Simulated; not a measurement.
# C on CuO (001)

Aim: for CuO, compare the adsorption sites of C.

Method: DFT PBE, scalar-relativistic, plane waves, PAW.

3 further runs of the same task are left out: 2 that didn't finish, 1 set aside as unsound or not needed. Runs told in other sessions of the task aren't counted.

## Step 1: The starting structure

It takes space group P2 (No. 3, monoclinic). Conventional cell: a = 2.949 Å, b = 26.015 Å, c = 2.949 Å, α = 90.00°, β = 90.16°, γ = 90.00°. O (site symmetry 2) has 2 Cu at 1.96 Å in its first shell of neighbours. Cu (site symmetry 2) has 4 O at 1.96 Å in its first shell of neighbours. Around O (site symmetry 2) lie 4 Cu at 1.96 Å. O (site symmetry 2) is surrounded by 4 Cu at 1.89 to 1.96 Å. Cu (site symmetry 2) is surrounded by 2 O at 1.89 Å.

As a file:

```
O Cu
1.0
     2.94870    0.00000    0.00000
    -0.00819    2.94869    0.00000
     0.00000    0.00000   26.01471
O Cu
4 4
Direct
  0.50000 0.50000 0.32674
  0.50000 0.50000 0.42574
  0.50000 0.50000 0.52465
  0.50000 0.50000 0.62397
  0.50000 0.00000 0.37624
  0.00000 0.50000 0.47525
  0.50000 0.00000 0.57418
  0.00000 0.50000 0.66916
```

Planes are indexed in the bulk's conventional cell (Cccm (No. 66)), a = 4.164 Å, b = 4.176 Å, c = 5.151 Å, α = 90.00°, β = 90.00°, γ = 90.00°.

It is a (001) slab, 9.0 Å thick as cut, with 17 Å of vacuum; its outer planes are Cu (top) and O (bottom). An earlier relaxation, lower half held, gave -28762.4038 eV, work function 4.50 eV (top face), 8.48 eV (bottom face), dipole along +c 0.191 e·Å per cell.

## Step 2: C put at a top (Cu) site

input.yaml reads:

```yaml
crystal:
  lattice:
    - [2.948703264, 0.0, 0.0]
    - [-0.0081921837, 2.9486918841, 0.0]
    - [0.0, 0.0, 28.0147087045]
  atoms:
    - { symbol: O, position: [0.5, 0.5, 0.303412043] }
    - { symbol: Cu, position: [0.5, 0.0, 0.3493813066] }
    - { symbol: O, position: [0.5, 0.5, 0.3953505702] }
    - { symbol: Cu, position: [0.0, 0.5, 0.4413198338] }
    - { symbol: O, position: [0.5, 0.5, 0.4871901659] }
    - { symbol: Cu, position: [0.5, 0.0, 0.5331874235] }
    - { symbol: O, position: [0.5, 0.5, 0.5794245925] }
    - { symbol: Cu, position: [0.0, 0.5, 0.6213847819] }
    - { symbol: C, position: [0.0, 0.5, 0.6956314936] }
basis:
  ecutwfc: 420
kpoints:
  mp_grid: { grid: [10, 10, 1] }
hamiltonian:
  xc: pbe
scf:
  occupations: { method: gaussian, width: 0.1 }
output:
  forces: true
  eigenvalues: true
  write_density: true
  write_potential: true
  elf: true
  volumetric_format: npy
relax:
  adjacent_minimum: "off"
  f_tol: 0.03
  max_steps: 70
  constraints: [{ sites: [0, 1, 2, 3] }]
efield:
  axis: 3
  dipole_correction: true
  ramp_width: 0.04
```

Launch:

```
$ dft run input.yaml --threads 2 --pin off --max-ram 5120MiB --backend cpu --events-out ev --progress --plain --runs-dir out
```

The log of the run:

```text
Warning: RAYON_NUM_THREADS=2 ignored (pool sized by the plan → 2); use --threads N
Engine: dft, aarch64-unknown-linux-gnu
Pseudopotentials: kind: paw
Pseudopotential: O, paw, valence charge 6, recommended cutoff 420 eV (normal), O.paw
Pseudopotential: Cu, paw, valence charge 19, recommended cutoff 420 eV (normal), Cu.paw
Pseudopotential: C, paw, valence charge 4, recommended cutoff 420 eV (normal), C.paw
Functional definition: PBE
  parameter kappa = 0.804
  parameter beta = 0.06672455060314922
  exchange = pbe_x(kappa = kappa, mu = beta*pi^2/3)
  correlation = pbe_c(beta = beta)
Crystal: 9 atoms, lattice volume = 243.583 Å³
Basis set: ecut = 420 eV, 4625 PW (Γ), exchange–correlation on 40×40×384 points (8 copies of the dense FFT grid, shifted against one another)
Bands: 63, of which v1, the nominal top of the filled ones, is band 52 counted from 1 (51 counted from 0)
Symmetry: 2 space group operations
Space group: P2 (ITA 3), of the structure as read, at distance tolerance 6.2e-5 Å
k-points: 52 of 100
Non-local potential: O, projectors of the file, l = 0: 2, l = 1: 2, l = 2: 1
Non-local potential: Cu, projectors of the file, l = 0: 3, l = 1: 2, l = 2: 3, l = 3: 1
Non-local potential: C, projectors of the file, l = 0: 2, l = 1: 2, l = 2: 1
PAW form: soft (Blöchl's): semilocal exchange-correlation on the pseudo side does not see the compensation charge
PAW one-centre angular grid: O, 110 points (default); XC on 64 Gauss nodes
PAW one-centre angular grid: Cu, 590 points (default); XC on 64 Gauss nodes
PAW one-centre angular grid: C, 110 points (default); XC on 64 Gauss nodes
Initial density: superposition of atomic densities (neutral atoms: chi_scale 0, normalization atom), corrected by the library's trained network
Initial wavefunctions: pseudopotential atomic-orbital guess
Functional: x = pbe(κ = 0.804, μ = 0.2195149727645171), c = pbe(β = 0.06672455060314922)
SCF iter   1: F=—  HF=-29008.182454 eV  |F-HF|=—  |Δ(HF+E_count)|=         —  Δρ=2.35e-2  dr2=1.85e1  ethr=1.77e-3  p=0.047 e·Å  D=3.48e-2 V/Å  ΔV_dip=-0.98 eV  dr2_dipole=1.10e1  V_vac-E_F(+/−)=7.41/8.38 eV  ⟨swp⟩=7.8  Hψ=14017  notcnv=0  defer=60
efield: sawtooth ramp at fractional position 0.9795 (placed from the atoms, in the widest stretch of the axis that holds none; the zero of the levels goes with the place), width 0.0400; the density the first Hamiltonian is built on has a dipole p = 0.047 e·Å; the dipole correction subtracts the counter field D = 3.48e-2 V/Å, which shifts the + side's vacuum level by -0.98 eV against the − side's; the planar-averaged density in the ramp window peaks in size at 6.9e-6 e/Å³
preconditioner: auto → LDOS  [metal: Δε(μ)=0.045 eV  Ē_g=9.418 eV  σ=0.100 eV  W_gap=0.25  n_scr=56 (ndim 8)  ℏωp=20.2 eV  f_vac=0.533  D(μ)=5.30/eV (n_scr^D=16)  β→1.0]
SCF iter   2: F=—  HF=-29008.030100 eV  |F-HF|=—  |Δ(HF+E_count)|=   1.52e-1  Δρ=1.39e-2  dr2=3.63e0  ethr=1.77e-3  p=0.084 e·Å  D=6.28e-2 V/Å  ΔV_dip=-1.76 eV  dr2_dipole=1.48e0  V_vac-E_F(+/−)=6.76/8.52 eV  ⟨swp⟩=2.1  Hψ=4124  notcnv=0  defer=162
SCF iter   3: F=—  HF=-29008.013703 eV  |F-HF|=—  |Δ(HF+E_count)|=   1.64e-2  Δρ=3.85e-3  dr2=1.13e-1  ethr=1.77e-3  p=0.078 e·Å  D=5.79e-2 V/Å  ΔV_dip=-1.62 eV  dr2_dipole=3.94e-2  V_vac-E_F(+/−)=6.87/8.49 eV  ⟨swp⟩=2.0  Hψ=3723  notcnv=0  defer=154
SCF iter   4: F=—  HF=-29008.014207 eV  |F-HF|=—  |Δ(HF+E_count)|=   5.05e-4  Δρ=1.52e-3  dr2=1.74e-2  ethr=1.09e-4  p=0.080 e·Å  D=5.93e-2 V/Å  ΔV_dip=-1.66 eV  dr2_dipole=6.52e-3  V_vac-E_F(+/−)=6.82/8.49 eV  ⟨swp⟩=1.1  Hψ=3277  notcnv=0  defer=157
SCF iter   5: F=—  HF=-29008.014621 eV  |F-HF|=—  |Δ(HF+E_count)|=   4.14e-4  Δρ=6.30e-4  dr2=2.16e-3  ethr=1.68e-5  p=0.082 e·Å  D=6.06e-2 V/Å  ΔV_dip=-1.70 eV  dr2_dipole=4.52e-5  V_vac-E_F(+/−)=6.78/8.48 eV  ⟨swp⟩=1.0  Hψ=3177  notcnv=0  defer=157
SCF iter   6: F=—  HF=-29008.014837 eV  |F-HF|=—  |Δ(HF+E_count)|=   2.16e-4  Δρ=3.28e-4  dr2=4.05e-4  ethr=2.08e-6  p=0.082 e·Å  D=6.09e-2 V/Å  ΔV_dip=-1.71 eV  dr2_dipole=8.40e-5  V_vac-E_F(+/−)=6.78/8.48 eV  ⟨swp⟩=1.1  Hψ=3162  notcnv=0  defer=157
SCF iter   7: F=—  HF=-29008.014891 eV  |F-HF|=—  |Δ(HF+E_count)|=   5.46e-5  Δρ=1.24e-4  dr2=4.89e-5  ethr=3.89e-7  p=0.082 e·Å  D=6.10e-2 V/Å  ΔV_dip=-1.71 eV  dr2_dipole=1.17e-5  V_vac-E_F(+/−)=6.77/8.48 eV  ⟨swp⟩=1.7  Hψ=3476  notcnv=0  defer=157
SCF iter   8: F=-29008.014885 eV  HF=-29008.014906 eV  |F-HF|=2.19e-5  |Δ(HF+E_count)|=   1.53e-5  Δρ=7.43e-5  dr2=2.12e-5  ethr=2.16e-8  p=0.082 e·Å  D=6.11e-2 V/Å  ΔV_dip=-1.71 eV  dr2_dipole=3.99e-6  V_vac-E_F(+/−)=6.77/8.48 eV  ⟨swp⟩=22.1  Hψ=35303  notcnv=0
SCF 1 converged in 8 iterations: F = -29008.014885 eV  dr2 = 2.12e-5
relax step   1: F+E_penalty+E_count = -29008.01488453 eV  Δ(F+E_penalty+E_count) = +0.000e0 eV  max|allowed force component| = 3.066e0 eV/Å  Δτ_max = 0.0000 Å  (8 SCF iters, dr2 threshold 2.25e-5 eV, accepted)
[... 14 lines left out ...]
relax step   2: F+E_penalty+E_count = -29008.32612961 eV  Δ(F+E_penalty+E_count) = -3.112e-1 eV  max|allowed force component| = 2.606e0 eV/Å  Δτ_max = 0.1140 Å  (7 SCF iters, dr2 threshold 1.00e-4 eV, accepted)
[... 12 lines left out ...]
relax step   3: F+E_penalty+E_count = -29008.54967263 eV  Δ(F+E_penalty+E_count) = -2.235e-1 eV  max|allowed force component| = 8.031e-1 eV/Å  Δτ_max = 0.1399 Å  (8 SCF iters, dr2 threshold 1.00e-4 eV, accepted)
[... 12 lines left out ...]
relax step   4: F+E_penalty+E_count = -29008.58101043 eV  Δ(F+E_penalty+E_count) = -3.134e-2 eV  max|allowed force component| = 1.484e-1 eV/Å  Δτ_max = 0.0937 Å  (7 SCF iters, dr2 threshold 6.13e-5 eV, accepted)
[... 10 lines left out ...]
relax step   5: F+E_penalty+E_count = -29008.58200715 eV  Δ(F+E_penalty+E_count) = -9.967e-4 eV  max|allowed force component| = 3.676e-2 eV/Å  Δτ_max = 0.0118 Å  (7 SCF iters, dr2 threshold 1.38e-6 eV, accepted)
[... 10 lines left out ...]
relax step   6: F+E_penalty+E_count = -29008.58212267 eV  Δ(F+E_penalty+E_count) = -1.155e-4 eV  max|allowed force component| = 1.617e-3 eV/Å  Δτ_max = 0.0040 Å  (7 SCF iters, accepted)
WARN: The output density's exchange-correlation potential varies sharply where the density is thin. Do not read a vacuum level from v_tot or v_xc, or from such a field of the output density. On a cell that repeats whose density bears no net charge and no dipole along the vacuum's axis use v_es (v_loc + v_h of the components); under efield.dipole_correction with no amplitude use v_es + v_field, which holds any external_charges[].barrier, or the levels of the report's work_function block, which leave it out; under a non-zero efield.amplitude the vacuum is tilted and has no level; on a cell that repeats and bears such a dipole with no correction it is tilted too, and efield.dipole_correction with no amplitude gives each side of its ramp a level where efield: is served; in a cell that repeats whose density bears a net charge (total_charge, or a fill off its count) it is curved and has none; of a slab under crystal.periodic whose density bears no net charge use v_es, which has a level on each side, short of where the two are joined; of another it falls or rises all the way out and has none; of a slab beside external_charges read slab_vacuum_level instead, which it has where they leave it neutral. The grid or the basis barely resolves most such structure, and the values can differ between equally converged runs; as a rule a tighter scf.convergence.dr2_threshold does not remove it. Where the density itself ripples (under the LDA too) a higher basis.ecutwfc lessens it. The files hold the spikes' plane waves up to the density's cutoff. Files: v_tot_of_output_density and the like, and their columns of v_z.tsv (output.write_potential); v_xc_of_output_density and the like, and their columns of v_comp_z.tsv (output.write_potential_components). Measured: with its Gaussian average of σ = 0.25 Å subtracted twice, the exchange-correlation potential is over 0.1 eV at 7 of the grid points where the equally averaged density (valence and model cores) is under 1e-3 e/Å³, and 0.139 eV at the most among them, at an averaged density of 4.8e-7 e/Å³. The input density's (outcome.potential() and, of a run that writes arrays, v_tot and v_xc) is over 0.1 eV, so measured, at 804 points of its own thin density, 0.276 eV at the most. See output.write_potential in the manual, Limitations
SCF converged after 7 iterations
Free energy (F): -29008.582123 eV
Harris-Foulkes:  -29008.582123 eV  (|F-HF|=1.25e-7)
Internal energy: -29008.551264 eV  (E = F + TS)
E sigma→0 (E₀):  -29008.566693 eV
Entropy (-TS):   -0.030859 eV (-3.429 meV/atom)
Fermi energy:    -0.434455 eV
Dipole field:    D = 0.059516 V/Å  (p = 0.080116 e·Å, saw-weighted, corrected)
Work function:   Φ+ = 6.8200 eV   Φ− = 8.4872 eV
Levels:          The Fermi level and band energies are counted from a zero that moves with the ramp; work functions are not
--- Per-component energies (eV) ---
  E_band       = -2996.649020
  E_kinetic    = 1949.378403
  E_local      = -220156.717468  (includes V_loc(G=0)·N_el)
  E_nonlocal   = 1768.675348
  E_hartree    = 108119.851460
  E_xc         = -688.468733
  E_vxc        = -880.818206  (∫ρ·V_xc dr)
  E_paw        = -7361.948507  (= ΣΔE_a)
  E_vpaw       = -1919.419210  (= ΣTr[D̂ρ^β])
  E_aug_tail   = 0.010927  (compensation charges beyond the density's cutoff)
  E_efield     = 0.002384  (sawtooth field / dipole correction)
  E_vefield    = 2.638745  (∫n·V_field dr)
  E_ewald      = 87360.664922
  E_smearing   = -0.030859  (= −TS)
  E_closure    = 0.000000  (closes the sum)
  Σ components = -29008.582123   (vs F -29008.582123, Δ=0.00e0)
--- Forces (eV/Å), atoms counted from 1 ---
  atom   1  O     -0.00000000     0.00000000     2.19620908
  atom   2  Cu     0.00000000    -0.00000000    -1.96157007
  atom   3  O     -0.00000000     0.00000000    -0.20221040
  atom   4  Cu    -0.00000000     0.00000000    -0.03212686
  atom   5  O      0.00000000    -0.00000000     0.00101167
  atom   6  Cu    -0.00000000     0.00000000    -0.00105217
  atom   7  O      0.00000000     0.00000000     0.00031367
  atom   8  Cu     0.00000000    -0.00000000    -0.00161663
  atom   9  C     -0.00000000     0.00000000     0.00105727
  max |Σ_I F_I| component: 1.55e-5 eV/Å
--- Band table (eV; the first three rows and the last of 52) ---
  k-point 0: bands = ["-113.6643", "-113.3523", "-113.1790", "-113.0961", "-71.4581", "-70.9264", "-70.8841", "-70.8226", "-70.7719", "-70.7037", "-70.6644", "-70.5901", "-70.5441", "-70.2758", "-70.2674", "-70.2663", "-20.0211", "-19.5239", "-19.0272", "-17.2494", "-10.8657", "-7.9775", "-6.6480", "-5.8756", "-5.7966", "-5.6110", "-5.2112", "-5.0478", "-4.3308", "-4.2578", "-4.1405", "-4.0530", "-3.7482", "-3.6447", "-3.5698", "-3.4504", "-3.2775", "-3.1098", "-2.9926", "-2.9473", "-2.7800", "-2.7559", "-2.7421", "-2.6990", "-2.6419", "-2.4562", "-2.0847", "-1.9013", "-1.4328", "-1.4154", "-0.5681", "-0.0157", "0.1073", "0.4548", "1.6428", "1.8631", "1.9040", "2.7506", "4.0271", "5.7912", "6.1664", "7.0912", "7.4421"]
[... 3 lines left out ...]
--- Relaxed structure (6 steps of the walk, 6 accepted, 0 SCFs on fresh bases) ---
  F+E_penalty+E_count = -29008.58212267 eV   max|allowed force component| = 1.617e-3 eV/Å
  atoms:
    - { symbol: O, position: [0.5000000000000001, 0.5000000000000001, 0.303412043] }
    - { symbol: Cu, position: [0.5, 0.0, 0.34938130660000005] }
    - { symbol: O, position: [0.5000000000000001, 0.5000000000000001, 0.3953505702] }
    - { symbol: Cu, position: [2.168404344971009e-19, 0.5000000000000001, 0.4413198338] }
    - { symbol: O, position: [0.5000000000000001, 0.5000000000000001, 0.4872686509609852] }
    - { symbol: Cu, position: [0.5, -1.3062944655372623e-34, 0.5328152537475744] }
    - { symbol: O, position: [0.5000000000000001, 0.5000000000000001, 0.5780114734464342] }
    - { symbol: Cu, position: [2.168404344971009e-19, 0.5000000000000001, 0.6256270145929931] }
    - { symbol: C, position: [2.168404344971009e-19, 0.5000000000000001, 0.6881292837015184] }
```

It took 5.5 min on 2 threads of Arm Neoverse V1, shared host; peak memory 0.87 GiB.

The steps of the relaxation:

```csv
step,energy from step 1 (eV/cell),largest force component (eV/Å)
1,0.0000,3.0660
2,-0.3112,2.6060
3,-0.5348,0.8031
4,-0.5661,0.1484
5,-0.5671,0.0368
6,-0.5672,0.0016
```

Step 1 is the start.

The cell repeats along c, and a dipole correction in the vacuum removes the field between the copies.

Atoms 1, 2, 3, 4 (counted from 1; the input counts from 0) are held at their places.

This gives work function 6.82 eV (top face), 8.49 eV (bottom face); dipole along +c 0.080 e·Å per cell.

Density in a lattice plane of the grid's cell (edges 2.95 and 28.01 Å, at 0.500 of the third edge), which holds O and Cu and C.

Ten even steps from '0' (-0.01 e/Å³) to '9' (36.89 e/Å³):
```
000000
000000
000000
000000
000000
000000
000000
000000
000000
000100
910001
000100
000000
000100
000000
000000
000000
000000
000000
000000
```
Columns run along the first of these edges and rows up along the second, over one cell in 6 and 20 even steps from the bottom left corner. Atoms in the plane (fractional): O at (0.50, 0.30), O at (0.50, 0.40), Cu at (0.00, 0.44), O at (0.50, 0.49), O at (0.50, 0.58), Cu at (0.00, 0.63), C at (0.00, 0.69).

ELF in the same plane.

Ten even steps from '0' (0.00) to '9' (0.85):
```
000000
000000
000000
000000
640004
897179
222122
217971
015751
049894
831313
149594
001110
069696
002220
000000
000000
000000
000000
000000
```
Columns run along the first of these edges and rows up along the second, over one cell in 6 and 20 even steps from the bottom left corner. Atoms in the plane (fractional): O at (0.50, 0.30), O at (0.50, 0.40), Cu at (0.00, 0.44), O at (0.50, 0.49), O at (0.50, 0.58), Cu at (0.00, 0.63), C at (0.00, 0.69).

Both are smooth fields of the valence electrons: close to the nuclei they are not physical.

Maxima of ELF outside the ion cores: 0.96 beside C, off the lines to its neighbours, 0.8 Å from C; 0.87 beside O, off the lines to its neighbours, 0.6 Å from O; 0.85 on the C–Cu line, 0.6 Å from C.

(Part 1 of 3 ends here.)
